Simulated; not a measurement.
# GeH5 (doublet): correlated methods under varied settings at distance Ge1–H5 along a hydrogen transfer = 1.723 Å

What do other methods and options give for GeH5 (doublet) at this geometry, and how long do they take?

The runs use an electronic-structure code, Gaussian basis; the settings change from run to run.

10 further runs of the same task are left out: 2 for a mislabelled method, 5 that didn't finish, 3 set aside as unsound or not needed.

## Step 1: The system

The geometry derives from fragments relaxed apart (PBE0/def2-TZVP) and kept rigid, so it is no stationary point. A hydrogen atom is moved between rigid fragments. No spin-orbit coupling is included. The filled d shell of Ge may be among the frozen orbitals whatever the setting's name suggests; the logs give the count.

6 atoms, charge 0, spin multiplicity 2.

Atoms are counted from 1 here; the program's logs count them from 0.

Bond lengths: Ge1–H2 1.534 Å, Ge1–H3 1.534 Å, Ge1–H4 1.534 Å, Ge1–H5 1.723 Å. Angles: H2–Ge1–H3 109.5°, H2–Ge1–H4 109.5°, H2–Ge1–H5 109.5°, H3–Ge1–H4 109.5°, H3–Ge1–H5 109.5°, H4–Ge1–H5 109.5°.

Geometry (Å):

```
Ge   -0.0406    0.0000    0.0000
H    -0.5520    1.4466    0.0000
H    -0.5520   -0.7233    1.2528
H    -0.5520   -0.7233   -1.2528
H     1.6824    0.0000    0.0000
H     2.8974    0.0000    0.0000
```

## Step 2: CASSCF(1,10)/6-31G

Input file in.yaml:

```yaml
crystal:
  periodic: [false, false, false]
  atoms:
    - {symbol: Ge, position_ang: [-0.040570, 0.000000, 0.000000]}
    - {symbol: H, position_ang: [-0.552020, 1.446599, 0.000000]}
    - {symbol: H, position_ang: [-0.552020, -0.723300, 1.252791]}
    - {symbol: H, position_ang: [-0.552020, -0.723299, -1.252792]}
    - {symbol: H, position_ang: [1.682430, 0.000000, 0.000000]}
    - {symbol: H, position_ang: [2.897430, 0.000000, 0.000000]}
basis:
  gaussian: {orbitals: 6-31G, fitting: {mean_field: def2-universal-jkfit}, point_charges: [{charge: 0.50, position_ang: [5.676, 0.338, -0.876]}]}
magnetization: {spin_polarized: false, initial_magnetization: 1}
correlation: {active_space: {window: {electrons: 1, orbitals: 10}, states: [{multiplicity: 2, weights: [0.5, 1, 1, 0.5]}]}}
accuracy: high
scf: {lower_state_search: off}
output: {forces: true}
```

The run is started by

```
$ dft run in.yaml --threads 1 --pin off --events-out ev --progress --plain --max-ram 2393MiB
```

Standard output:

```text
Functional definition: HF
  name "HF"
  cite "Fock, Z. Phys. 61, 126 (1930) doi:10.1007/BF01340294"
  parent pbe
  exchange = exact_x
  correlation = 0
these checks for a lower state are left out or cut short: stability, starts, cluster_reference, orbital_swaps, neighbouring_geometries, increment
356 factors; integrals over basis functions are off by at most 1.1e-1 eV
mean field evaluation 1: about -56538.9201 eV, gradient 8.7e0 eV
mean field evaluation 2: about -56539.4402 eV, gradient 3.5e0 eV
mean field evaluation 4: about -56539.5890 eV, gradient 7.7e-1 eV
mean field evaluation 8: about -56539.6152 eV, gradient 1.5e-8 eV
mean field -56539.61517790 eV, -2077.7925338600 hartree, gradient 1.5e-8 eV, S^2 0.750000; 0 other end points of the search recorded, 0 dependent functions left out
reference -56539.61517790 eV, -2077.7925338600 hartree; 19, 18 occupied and 20, 21 virtual orbitals, 356 factors
state -56538.99706283 eV, -2077.7698185502 hartree
state -56532.07574624 eV, -2077.5154648573 hartree
state -56531.79299073 eV, -2077.5050737838 hartree
state -56531.76603447 eV, -2077.5040831595 hartree
the calculation of the forces begins
Total energy: -56533.08342854 eV, -2077.5524964987 hartree
Atom 0 at    -0.040570     0.000000     0.000000 Å, force    -2.878306     0.140274    -0.394260 eV/Å
Atom 1 at    -0.552020     1.446599     0.000000 Å, force     0.651969     0.400627     0.191586 eV/Å
Atom 2 at    -0.552020    -0.723300     1.252791 Å, force     0.478984    -0.227279     0.449015 eV/Å
Atom 3 at    -0.552020    -0.723299    -1.252792 Å, force     0.667265    -0.330067    -0.243685 eV/Å
Atom 4 at     1.682430     0.000000     0.000000 Å, force     5.505523     0.023935    -0.009710 eV/Å
Atom 5 at     2.897430     0.000000     0.000000 Å, force    -4.531153    -0.025628     0.053654 eV/Å
Dipole moment:     0.375637    -0.022400     0.060963 e Å
Checks for a lower state left out: stability, starts, cluster_reference, orbital_swaps, neighbouring_geometries, increment
```

Run time: 0.54 s. Hardware: 1 thread of Arm Neoverse V1, shared host.

From the report: 10 determinants; active occupations (of the averaged states) 0.33, 0.33, 0.17, 0.17, 0.00, 0.00, 0.00, 0.00, 0.00, 0.00.

## Step 3: HF/def2-mTZVP

Input file in.yaml:

```yaml
crystal:
  periodic: [false, false, false]
  atoms:
    - {symbol: Ge, position_ang: [-0.040570, 0.000000, 0.000000]}
    - {symbol: H, position_ang: [-0.552020, 1.446599, 0.000000]}
    - {symbol: H, position_ang: [-0.552020, -0.723300, 1.252791]}
    - {symbol: H, position_ang: [-0.552020, -0.723299, -1.252792]}
    - {symbol: H, position_ang: [1.682430, 0.000000, 0.000000]}
    - {symbol: H, position_ang: [2.897430, 0.000000, 0.000000]}
basis:
  gaussian: {orbitals: def2-mTZVP}
magnetization: {spin_polarized: true, initial_magnetization: 1}
hamiltonian: {xc: hf}
output: {forces: true, orbitals: {seedname: orbitals}}
```

Launched as before.

Standard output:

```text
Functional definition: HF
  name "HF"
  cite "Fock, Z. Phys. 61, 126 (1930) doi:10.1007/BF01340294"
  parent pbe
  exchange = exact_x
  correlation = 0
523 factors; integrals over basis functions are off by at most 5.6e-4 eV
mean field evaluation 1: about -56548.2021 eV, gradient 8.4e0 eV
mean field evaluation 2: about -56548.2020 eV, gradient 8.4e0 eV
mean field evaluation 4: about -56549.1967 eV, gradient 2.4e0 eV
mean field evaluation 8: about -56549.2934 eV, gradient 6.6e-4 eV
mean field -56549.29331169 eV, -2078.1481987170 hartree, gradient 2.1e-5 eV, S^2 0.782731; 0 other end points of the search recorded, 0 dependent functions left out
the calculation of the forces begins
reference -56549.29331169 eV, -2078.1481987170 hartree; 19, 18 occupied and 32, 33 virtual orbitals, 523 factors
Total energy: -56549.29331169 eV, -2078.1481987170 hartree
Atom 0 at    -0.040570     0.000000     0.000000 Å, force     0.765048    -0.000000    -0.000000 eV/Å
Atom 1 at    -0.552020     1.446599     0.000000 Å, force     0.060682     0.013818    -0.000000 eV/Å
Atom 2 at    -0.552020    -0.723300     1.252791 Å, force     0.060682    -0.006909     0.011967 eV/Å
Atom 3 at    -0.552020    -0.723299    -1.252792 Å, force     0.060682    -0.006909    -0.011967 eV/Å
Atom 4 at     1.682430     0.000000     0.000000 Å, force    -0.996651    -0.000000    -0.000000 eV/Å
Atom 5 at     2.897430     0.000000     0.000000 Å, force     0.049556     0.000000     0.000000 eV/Å
Dipole moment:    -0.100988     0.000000    -0.000000 e Å
```

Run time: 0.66 s. Hardware: 1 thread of Arm Neoverse V1, shared host.

From the report: ⟨S²⟩ of the determinant 0.783 (pure doublet: 0.75).

## Step 4: CCSDT(Q)/6-31G*

Edit in.yaml of step 3 so:

```diff
@@ -10,5 +10,6 @@
 basis:
-  gaussian: {orbitals: def2-mTZVP}
-magnetization: {spin_polarized: true, initial_magnetization: 1}
-hamiltonian: {xc: hf}
-output: {forces: true, orbitals: {seedname: orbitals}}
+  gaussian: {orbitals: "6-31G*"}
+magnetization: {spin_polarized: false, initial_magnetization: 1}
+hamiltonian: {xc: {name: PBE0}}
+correlation: {method: ccsdt_q, electrons: outside_noble_gas}
+output: {forces: true}
```

The command is unchanged.

Standard output:

```text
Functional definition: PBE0
  name "PBE0"
  cite "Adamo & Barone, J. Chem. Phys. 110, 6158 (1999) doi:10.1063/1.478522"
  cite "Perdew, Burke & Ernzerhof, Phys. Rev. Lett. 77, 3865 (1996) doi:10.1103/PhysRevLett.77.3865"
  parent pbe
  parameter a = 0.25
  parameter kappa = 0.804
  parameter beta = 0.06672455060314922
  exchange = (1 - a)*pbe_x(kappa = kappa, mu = beta*pi^2/3) + a*exact_x
  correlation = pbe_c(beta = beta)
816 factors; integrals over basis functions are off by at most 1.8e-7 eV
mean field evaluation 1: about -56581.1243 eV, gradient 1.1e1 eV
mean field evaluation 2: about -56581.1279 eV, gradient 1.1e1 eV
mean field evaluation 4: about -56581.3383 eV, gradient 9.9e-1 eV
mean field evaluation 8: about -56581.3449 eV, gradient 3.3e-2 eV
mean field evaluation 16: about -56581.3449 eV, gradient 1.4e-6 eV
mean field -56581.34492049 eV, -2079.3260736149 hartree, gradient 1.4e-6 eV, S^2 0.750000; 0 other end points of the search recorded, 0 dependent functions left out
14 core orbitals not correlated: weight in the atoms' cores, before any rotation towards them, 0.999 or more for the frozen orbitals, at most 0.000 for the correlated occupied ones
reference -56540.76214222 eV, -2077.8346840217 hartree; 5, 4 occupied and 26, 27 virtual orbitals, 816 factors
second order -2.63491106 eV of doubles, -0.27464708 eV of singles
cycle   1  -3.37779975 eV  change   -4.7e-1 eV  update   6.1e-2
cycle   2  -3.65813968 eV  change   -2.8e-1 eV  update   2.6e-2
cycle   3  -3.67982602 eV  change   -2.2e-2 eV  update   8.2e-3
cycle   4  -3.68403621 eV  change   -4.2e-3 eV  update   4.0e-3
cycle   5  -3.68457018 eV  change   -5.3e-4 eV  update   1.7e-3
cycle   6  -3.68492479 eV  change   -3.5e-4 eV  update   7.6e-4
cycle   7  -3.68546134 eV  change   -5.4e-4 eV  update   2.7e-4
cycle   8  -3.68548110 eV  change   -2.0e-5 eV  update   6.6e-5
cycle   9  -3.68544546 eV  change    3.6e-5 eV  update   2.5e-5
cycle  10  -3.68544540 eV  change    6.2e-8 eV  update   9.0e-6
cycle  11  -3.68544827 eV  change   -2.9e-6 eV  update   3.5e-6
cycle  12  -3.68544770 eV  change    5.7e-7 eV  update   1.1e-6
cycle  13  -3.68544773 eV  change   -3.0e-8 eV  update   4.9e-7
perturbative correction -0.00209313 eV, -0.0000769212 hartree
the calculation of the forces begins
mean field evaluation 32: about -56581.3449 eV, gradient 1.4e-6 eV
Total energy: -56544.44968309 eV, -2077.9701986491 hartree
Atom 0 at    -0.040570     0.000000     0.000000 Å, force     0.711796    -0.000000     0.000000 eV/Å
Atom 1 at    -0.552020     1.446599     0.000000 Å, force    -0.084567     0.405329    -0.000000 eV/Å
Atom 2 at    -0.552020    -0.723300     1.252791 Å, force    -0.084567    -0.202664     0.351025 eV/Å
Atom 3 at    -0.552020    -0.723299    -1.252792 Å, force    -0.084567    -0.202664    -0.351025 eV/Å
Atom 4 at     1.682430     0.000000     0.000000 Å, force    -0.226050     0.000000     0.000000 eV/Å
Atom 5 at     2.897430     0.000000     0.000000 Å, force    -0.232046     0.000000     0.000000 eV/Å
Dipole moment:    -0.101746     0.000000    -0.000000 e Å
```

Wall time 72 s (1 thread of Arm Neoverse V1, shared host); peak memory 0.88 GiB.

From the report: correlation -3.6875 eV; T1 0.024; largest double amplitude 0.06. The orbitals are Kohn-Sham ones, so correlation energy and T1 don't compare with those on Hartree-Fock orbitals.

## Step 5: CISD/6-31G*

Edit in.yaml of step 4 so:

```diff
@@ -12,4 +12,3 @@
 magnetization: {spin_polarized: false, initial_magnetization: 1}
-hamiltonian: {xc: {name: PBE0}}
-correlation: {method: ccsdt_q, electrons: outside_noble_gas}
-output: {forces: true}
+correlation: {active_space: {ras: {orbitals: [18, 1, 26], electrons: 37, max_holes: 2, max_particles: 2}, fixed_orbitals: true}}
+accuracy: high
```

The command is unchanged.

Standard output:

```text
Functional definition: HF
  name "HF"
  cite "Fock, Z. Phys. 61, 126 (1930) doi:10.1007/BF01340294"
  parent pbe
  exchange = exact_x
  correlation = 0
872 factors; integrals over basis functions are off by at most 4.4e-9 eV
mean field evaluation 1: about -56540.3981 eV, gradient 8.9e0 eV
mean field evaluation 2: about -56540.4207 eV, gradient 9.0e0 eV
mean field evaluation 4: about -56541.1607 eV, gradient 2.1e0 eV
mean field evaluation 8: about -56541.2361 eV, gradient 3.1e-1 eV
mean field evaluation 16: about -56541.2380 eV, gradient 5.0e-9 eV
mean field -56541.23801275 eV, -2077.8521719408 hartree, gradient 5.2e-9 eV, S^2 0.750000; 0 other end points of the search recorded, 0 dependent functions left out
reference -56541.23801275 eV, -2077.8521719408 hartree; 19, 18 occupied and 26, 27 virtual orbitals, 872 factors
state -56549.41901204 eV, -2078.1528181197 hartree
Total energy: -56549.41901204 eV, -2078.1528181197 hartree
```

It took 1.9 min on 1 thread of Arm Neoverse V1, shared host; peak memory 0.49 GiB.

From the report: 290,533 determinants.

## Step 6: The runs in one table

```
                                                             level         correlated  functions  energy (eV)     time
CASSCF(1,10)/6-31G (mean of several states, beside a point charge)                            39  -56533.0834   0.54 s
                                                     HF/def2-mTZVP                            51  -56549.2933   0.66 s
                                CCSDT(Q)/6-31G* (on PBE0 orbitals)  outside noble gas         45  -56544.4497     72 s
                                                       CISD/6-31G*                all         45  -56549.4190  1.9 min
```

## Step 7: Summary of results

| quantity | value |
| --- | --- |
| runs | 4 |
| quickest | CASSCF(1,10)/6-31G (mean of several states, beside a point charge), 0.54 s |
| slowest | CISD/6-31G*, 1.9 min |

What this shows: Total energies in different bases, with other cores or another treatment of relativity can't be set against each other. CISD/6-31G* took 214 times as long as CASSCF(1,10)/6-31G (mean of several states, beside a point charge); the jobs differ in more than the method.
